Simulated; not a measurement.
# SnH₄+ (doublet): one geometry, many settings at a displaced geometry (v2)

What do other methods and options give for SnH₄+ (doublet) at this geometry, and how long do they take?

The runs use an electronic-structure code, Gaussian basis; the settings change from run to run.

13 further runs of the same task are left out: 6 that didn't finish, 7 set aside as unsound or not needed.

## Step 1: The geometry

The geometry is a PBE0/def2-TZVP stationary point (not a proven minimum) with its atoms shifted at random (size 0.100 Å). No spin-orbit coupling is included. Elements past krypton take def2 core potentials.

5 atoms, charge 1, spin multiplicity 2.

Atoms are counted from 1 here; the program's logs count them from 0.

Bond lengths: Sn1–H2 1.693 Å, Sn1–H3 1.776 Å, Sn1–H4 1.662 Å, Sn1–H5 1.816 Å. Angles: H2–Sn1–H3 95.6°, H2–Sn1–H4 96.4°, H2–Sn1–H5 150.9°, H3–Sn1–H4 137.4°, H3–Sn1–H5 94.8°, H4–Sn1–H5 94.2°.

## Step 2: CASSCF(3,4)/def2-SVP

File in.yaml:

```yaml
crystal:
  periodic: [false, false, false]
  atoms:
    - {symbol: Sn, position_ang: [0.003009, 0.001589, 0.000366]}
    - {symbol: H, position_ang: [0.414243, 1.161567, 1.162249]}
    - {symbol: H, position_ang: [-0.667330, -1.170787, 1.154338]}
    - {symbol: H, position_ang: [-0.576400, 1.071517, -1.131569]}
    - {symbol: H, position_ang: [0.475048, -1.249392, -1.228172]}
basis:
  gaussian: {orbitals: def2-SVP}
total_charge: 1
magnetization: {spin_polarized: false, initial_magnetization: 1}
correlation: {active_space: {window: {electrons: 3, orbitals: 4}}}
```

The run is started by

```
$ dft run in.yaml --threads 1 --pin off --events-out ev --progress --plain --max-ram 2393MiB
```

What it wrote:

```text
Functional definition: HF
  name "HF"
  cite "Fock, Z. Phys. 61, 126 (1930) doi:10.1007/BF01340294"
  parent pbe
  exchange = exact_x
  correlation = 0
546 factors; integrals over basis functions are off by at most 4.2e-4 eV
mean field evaluation 1: about -5856.2878 eV, gradient 7.2e0 eV
mean field evaluation 2: about -5856.2938 eV, gradient 7.2e0 eV
mean field evaluation 4: about -5856.6175 eV, gradient 4.5e-1 eV
mean field evaluation 8: about -5856.6263 eV, gradient 5.0e-2 eV
mean field evaluation 16: about -5856.4725 eV, gradient 2.0e0 eV
mean field evaluation 32: about -5856.4153 eV, gradient 3.5e0 eV
mean field -5856.62651295 eV, -215.2270545868 hartree, gradient 3.4e-6 eV, S^2 0.750000; 4 other end points of the search recorded, 0 dependent functions left out
reference -5856.62651295 eV, -215.2270545868 hartree; 13, 12 occupied and 33, 34 virtual orbitals, 546 factors
state -5857.46648293 eV, -215.2579229143 hartree
Total energy: -5857.46648293 eV, -215.2579229143 hartree
```

It took 1.1 s on 1 thread of Arm Neoverse V2, shared host.

From the report: 24 determinants; active occupations 1.94, 1.00, 0.05, 0.01.

## Step 3: CCSD(T)/def2-SVP

in.yaml: that of step 2 with these lines changed.

```diff
@@ -9,5 +9,7 @@
 basis:
-  gaussian: {orbitals: def2-SVP}
+  gaussian: {orbitals: def2-SVP, fitting: {mean_field: def2-universal-jkfit}}
 total_charge: 1
-magnetization: {spin_polarized: false, initial_magnetization: 1}
-correlation: {active_space: {window: {electrons: 3, orbitals: 4}}}
+magnetization: {spin_polarized: true, initial_magnetization: 1}
+hamiltonian: {xc: {name: PBE0}}
+correlation: {method: ccsd_t, electrons: outside_noble_gas}
+output: {forces: true}
```

Launched as before.

What it wrote:

```text
Functional definition: PBE0
  name "PBE0"
  cite "Adamo & Barone, J. Chem. Phys. 110, 6158 (1999) doi:10.1063/1.478522"
  cite "Perdew, Burke & Ernzerhof, Phys. Rev. Lett. 77, 3865 (1996) doi:10.1103/PhysRevLett.77.3865"
  parent pbe
  parameter a = 0.25
  parameter kappa = 0.804
  parameter beta = 0.06672455060314922
  exchange = (1 - a)*pbe_x(kappa = kappa, mu = beta*pi^2/3) + a*exact_x
  correlation = pbe_c(beta = beta)
290 factors; integrals over basis functions are off by at most 4.0e-1 eV
mean field evaluation 1: about -5884.3426 eV, gradient 4.6e0 eV
mean field evaluation 2: about -5884.3430 eV, gradient 4.6e0 eV
mean field evaluation 4: about -5884.5337 eV, gradient 1.0e0 eV
mean field evaluation 8: about -5884.5452 eV, gradient 3.6e-2 eV
mean field evaluation 16: about -5884.5452 eV, gradient 4.4e-5 eV
mean field -5884.54523604 eV, -216.2530487366 hartree, gradient 1.5e-6 eV, S^2 0.761241; 0 other end points of the search recorded, 0 dependent functions left out
9 core orbitals not correlated: weight in the atoms' cores, before any rotation towards them, 0.997 or more for the frozen orbitals, at most 0.002 for the correlated occupied ones
reference -5856.55182844 eV, -215.2243099818 hartree; 4, 3 occupied and 33, 34 virtual orbitals, 290 factors
second order -2.66183500 eV of doubles, -0.17626589 eV of singles
cycle   1  -3.32772225 eV  change   -4.9e-1 eV  update   6.2e-2
cycle   2  -3.55445120 eV  change   -2.3e-1 eV  update   2.6e-2
cycle   3  -3.56813274 eV  change   -1.4e-2 eV  update   8.5e-3
cycle   4  -3.57227336 eV  change   -4.1e-3 eV  update   4.0e-3
cycle   5  -3.57252292 eV  change   -2.5e-4 eV  update   1.8e-3
cycle   6  -3.57245347 eV  change    6.9e-5 eV  update   6.1e-4
cycle   7  -3.57267886 eV  change   -2.3e-4 eV  update   2.4e-4
cycle   8  -3.57268386 eV  change   -5.0e-6 eV  update   8.1e-5
cycle   9  -3.57265876 eV  change    2.5e-5 eV  update   3.5e-5
cycle  10  -3.57266811 eV  change   -9.4e-6 eV  update   2.1e-5
cycle  11  -3.57266955 eV  change   -1.4e-6 eV  update   1.2e-5
cycle  12  -3.57266863 eV  change    9.2e-7 eV  update   5.6e-6
cycle  13  -3.57266457 eV  change    4.1e-6 eV  update   2.2e-6
cycle  14  -3.57266501 eV  change   -4.3e-7 eV  update   7.0e-7
perturbative correction -0.09107995 eV, -0.0033471266 hartree
the calculation of the forces begins
Total energy: -5860.21557340 eV, -215.3589501258 hartree
Atom 0 at     0.003009     0.001589     0.000366 Å, force    -0.121543    -1.233653     0.146085 eV/Å
Atom 1 at     0.414243     1.161567     1.162249 Å, force     0.419802     0.295292     0.470300 eV/Å
Atom 2 at    -0.667330    -1.170787     1.154338 Å, force     0.103497    -0.032388    -0.170727 eV/Å
Atom 3 at    -0.576400     1.071517    -1.131569 Å, force    -0.424376     0.682965    -0.915206 eV/Å
Atom 4 at     0.475048    -1.249392    -1.228172 Å, force     0.022620     0.287784     0.469548 eV/Å
Dipole moment:     0.036983    -0.072321    -0.011423 e Å
```

It took 3.2 s on 1 thread of Arm Neoverse V2, shared host.

From the report: ⟨S²⟩ of the determinant 0.761 (pure doublet: 0.75); correlation -3.6637 eV; T1 0.019; largest double amplitude 0.07. The orbitals are Kohn-Sham ones, so correlation energy and T1 don't compare with those on Hartree-Fock orbitals.

## Step 4: CCSD on ROHF/def2-SVP

in.yaml: that of step 3 with these lines changed.

```diff
@@ -9,7 +9,6 @@
 basis:
-  gaussian: {orbitals: def2-SVP, fitting: {mean_field: def2-universal-jkfit}}
+  gaussian: {orbitals: def2-SVP}
 total_charge: 1
-magnetization: {spin_polarized: true, initial_magnetization: 1}
-hamiltonian: {xc: {name: PBE0}}
-correlation: {method: ccsd_t, electrons: outside_noble_gas}
+magnetization: {spin_polarized: false, initial_magnetization: 1}
+correlation: {method: ccsd, electrons: outside_noble_gas}
 output: {forces: true}
```

Launched as before.

What it wrote:

```text
Functional definition: HF
  name "HF"
  cite "Fock, Z. Phys. 61, 126 (1930) doi:10.1007/BF01340294"
  parent pbe
  exchange = exact_x
  correlation = 0
546 factors; integrals over basis functions are off by at most 4.2e-4 eV
mean field evaluation 1: about -5856.2878 eV, gradient 7.2e0 eV
mean field evaluation 2: about -5856.2938 eV, gradient 7.2e0 eV
mean field evaluation 4: about -5856.6175 eV, gradient 4.5e-1 eV
mean field evaluation 8: about -5856.6263 eV, gradient 5.0e-2 eV
mean field evaluation 16: about -5856.5873 eV, gradient 1.7e0 eV
mean field evaluation 32: about -5856.6265 eV, gradient 8.5e-4 eV
mean field evaluation 64: about -5854.6853 eV, gradient 7.3e0 eV
mean field -5856.62651295 eV, -215.2270545868 hartree, gradient 3.4e-6 eV, S^2 0.750000; 5 other end points of the search recorded, 0 dependent functions left out
mean field evaluation 96: about -5856.9462 eV, gradient 1.7e-3 eV
9 core orbitals not correlated: weight in the atoms' cores, before any rotation towards them, 0.997 or more for the frozen orbitals, at most 0.002 for the correlated occupied ones
reference -5856.62651295 eV, -215.2270545868 hartree; 4, 3 occupied and 33, 34 virtual orbitals, 546 factors
second order -2.61588453 eV of doubles, -0.12228985 eV of singles
cycle   1  -3.29719078 eV  change   -5.5e-1 eV  update   6.9e-2
cycle   2  -3.56263053 eV  change   -2.7e-1 eV  update   3.1e-2
cycle   3  -3.57749217 eV  change   -1.5e-2 eV  update   1.2e-2
cycle   4  -3.58371681 eV  change   -6.2e-3 eV  update   6.9e-3
cycle   5  -3.58528206 eV  change   -1.6e-3 eV  update   3.8e-3
cycle   6  -3.58502768 eV  change    2.5e-4 eV  update   1.5e-3
cycle   7  -3.58589716 eV  change   -8.7e-4 eV  update   7.6e-4
cycle   8  -3.58557126 eV  change    3.3e-4 eV  update   3.4e-4
cycle   9  -3.58544239 eV  change    1.3e-4 eV  update   1.3e-4
cycle  10  -3.58552563 eV  change   -8.3e-5 eV  update   4.3e-5
cycle  11  -3.58552200 eV  change    3.6e-6 eV  update   1.4e-5
cycle  12  -3.58551835 eV  change    3.7e-6 eV  update   5.8e-6
cycle  13  -3.58551356 eV  change    4.8e-6 eV  update   2.4e-6
cycle  14  -3.58551451 eV  change   -9.5e-7 eV  update   1.2e-6
cycle  15  -3.58551507 eV  change   -5.6e-7 eV  update   6.7e-7
cycle  16  -3.58551511 eV  change   -3.6e-8 eV  update   3.7e-7
cycle  17  -3.58551481 eV  change    3.0e-7 eV  update   2.0e-7
the calculation of the forces begins
Total energy: -5860.21202776 eV, -215.3588198257 hartree
Atom 0 at     0.003009     0.001589     0.000366 Å, force    -0.123353    -1.197500     0.128167 eV/Å
Atom 1 at     0.414243     1.161567     1.162249 Å, force     0.408391     0.259175     0.446999 eV/Å
Atom 2 at    -0.667330    -1.170787     1.154338 Å, force     0.114830    -0.024366    -0.182562 eV/Å
Atom 3 at    -0.576400     1.071517    -1.131569 Å, force    -0.411006     0.658066    -0.891805 eV/Å
Atom 4 at     0.475048    -1.249392    -1.228172 Å, force     0.011138     0.304625     0.499201 eV/Å
Dipole moment:     0.037033    -0.076623    -0.009781 e Å
```

It took 2.3 s on 1 thread of Arm Neoverse V2, shared host.

From the report: correlation -3.5855 eV; T1 0.035; largest double amplitude 0.07.

## Step 5: HF/def2-SVP

in.yaml: that of step 4 with these lines changed.

```diff
@@ -12,3 +12,3 @@
 magnetization: {spin_polarized: false, initial_magnetization: 1}
-correlation: {method: ccsd, electrons: outside_noble_gas}
-output: {forces: true}
+hamiltonian: {xc: hf}
+output: {orbitals: {seedname: orbitals}}
```

The command is unchanged.

What it wrote:

```text
Functional definition: HF
  name "HF"
  cite "Fock, Z. Phys. 61, 126 (1930) doi:10.1007/BF01340294"
  parent pbe
  exchange = exact_x
  correlation = 0
546 factors; integrals over basis functions are off by at most 4.2e-4 eV
mean field evaluation 1: about -5856.2878 eV, gradient 7.2e0 eV
mean field evaluation 2: about -5856.2938 eV, gradient 7.2e0 eV
mean field evaluation 4: about -5856.6175 eV, gradient 4.5e-1 eV
mean field evaluation 8: about -5856.6263 eV, gradient 5.0e-2 eV
mean field evaluation 16: about -5829.7173 eV, gradient 3.7e1 eV
mean field evaluation 32: about -5854.5192 eV, gradient 4.3e0 eV
mean field evaluation 64: about -5854.1743 eV, gradient 1.0e0 eV
mean field evaluation 96: about -5854.4759 eV, gradient 8.1e0 eV
mean field -5856.62651295 eV, -215.2270545868 hartree, gradient 1.1e-5 eV, S^2 0.750000; 1 other end points of the search recorded, 0 dependent functions left out
reference -5856.62651295 eV, -215.2270545868 hartree; 13, 12 occupied and 33, 34 virtual orbitals, 546 factors
Total energy: -5856.62651295 eV, -215.2270545868 hartree
```

Run time: 0.6 s. Hardware: 1 thread of Arm Neoverse V2, shared host.

## Step 6: CCSD(T) on ROHF/def2-SVP

in.yaml: that of step 5 with these lines changed.

```diff
@@ -12,3 +12,4 @@
 magnetization: {spin_polarized: false, initial_magnetization: 1}
-hamiltonian: {xc: hf}
-output: {orbitals: {seedname: orbitals}}
+correlation: {method: ccsd_t, electrons: outside_noble_gas}
+scf: {lower_state_search: off}
+output: {forces: true}
```

The command is unchanged.

What it wrote:

```text
Functional definition: HF
  name "HF"
  cite "Fock, Z. Phys. 61, 126 (1930) doi:10.1007/BF01340294"
  parent pbe
  exchange = exact_x
  correlation = 0
these checks for a lower state are left out or cut short: starts, cluster_reference, orbital_swaps, neighbouring_geometries, increment
546 factors; integrals over basis functions are off by at most 4.2e-4 eV
mean field evaluation 1: about -5856.2878 eV, gradient 7.2e0 eV
mean field evaluation 2: about -5856.2938 eV, gradient 7.2e0 eV
mean field evaluation 4: about -5856.6175 eV, gradient 4.5e-1 eV
mean field evaluation 8: about -5856.6263 eV, gradient 5.0e-2 eV
mean field -5856.62651295 eV, -215.2270545868 hartree, gradient 3.4e-6 eV, S^2 0.750000; 0 other end points of the search recorded, 0 dependent functions left out
9 core orbitals not correlated: weight in the atoms' cores, before any rotation towards them, 0.997 or more for the frozen orbitals, at most 0.002 for the correlated occupied ones
reference -5856.62651295 eV, -215.2270545868 hartree; 4, 3 occupied and 33, 34 virtual orbitals, 546 factors
second order -2.61588453 eV of doubles, -0.12228985 eV of singles
cycle   1  -3.29719078 eV  change   -5.5e-1 eV  update   6.9e-2
cycle   2  -3.56263053 eV  change   -2.7e-1 eV  update   3.1e-2
cycle   3  -3.57749217 eV  change   -1.5e-2 eV  update   1.2e-2
cycle   4  -3.58371681 eV  change   -6.2e-3 eV  update   6.9e-3
cycle   5  -3.58528206 eV  change   -1.6e-3 eV  update   3.8e-3
cycle   6  -3.58502768 eV  change    2.5e-4 eV  update   1.5e-3
cycle   7  -3.58589716 eV  change   -8.7e-4 eV  update   7.6e-4
cycle   8  -3.58557126 eV  change    3.3e-4 eV  update   3.4e-4
cycle   9  -3.58544239 eV  change    1.3e-4 eV  update   1.3e-4
cycle  10  -3.58552563 eV  change   -8.3e-5 eV  update   4.3e-5
cycle  11  -3.58552200 eV  change    3.6e-6 eV  update   1.4e-5
cycle  12  -3.58551835 eV  change    3.7e-6 eV  update   5.8e-6
cycle  13  -3.58551356 eV  change    4.8e-6 eV  update   2.4e-6
cycle  14  -3.58551451 eV  change   -9.5e-7 eV  update   1.2e-6
cycle  15  -3.58551507 eV  change   -5.6e-7 eV  update   6.7e-7
cycle  16  -3.58551511 eV  change   -3.6e-8 eV  update   3.7e-7
cycle  17  -3.58551481 eV  change    3.0e-7 eV  update   2.0e-7
perturbative correction -0.08830746 eV, -0.0032452394 hartree
the calculation of the forces begins
mean field evaluation 16: about -5856.6265 eV, gradient 3.4e-6 eV
Total energy: -5860.30033522 eV, -215.3620650651 hartree
Atom 0 at     0.003009     0.001589     0.000366 Å, force    -0.125392    -1.220233     0.159947 eV/Å
Atom 1 at     0.414243     1.161567     1.162249 Å, force     0.420864     0.292391     0.466368 eV/Å
Atom 2 at    -0.667330    -1.170787     1.154338 Å, force     0.103873    -0.032977    -0.175249 eV/Å
Atom 3 at    -0.576400     1.071517    -1.131569 Å, force    -0.423735     0.678448    -0.915117 eV/Å
Atom 4 at     0.475048    -1.249392    -1.228172 Å, force     0.024390     0.282370     0.464050 eV/Å
Dipole moment:     0.037132    -0.074018    -0.012780 e Å
Checks for a lower state left out: starts, cluster_reference, orbital_swaps, neighbouring_geometries, increment
```

Run time: 2 s. Hardware: 1 thread of Arm Neoverse V2, shared host.

From the report: correlation -3.6738 eV; T1 0.035; largest double amplitude 0.07.

(Part 1 of 2 ends here.)
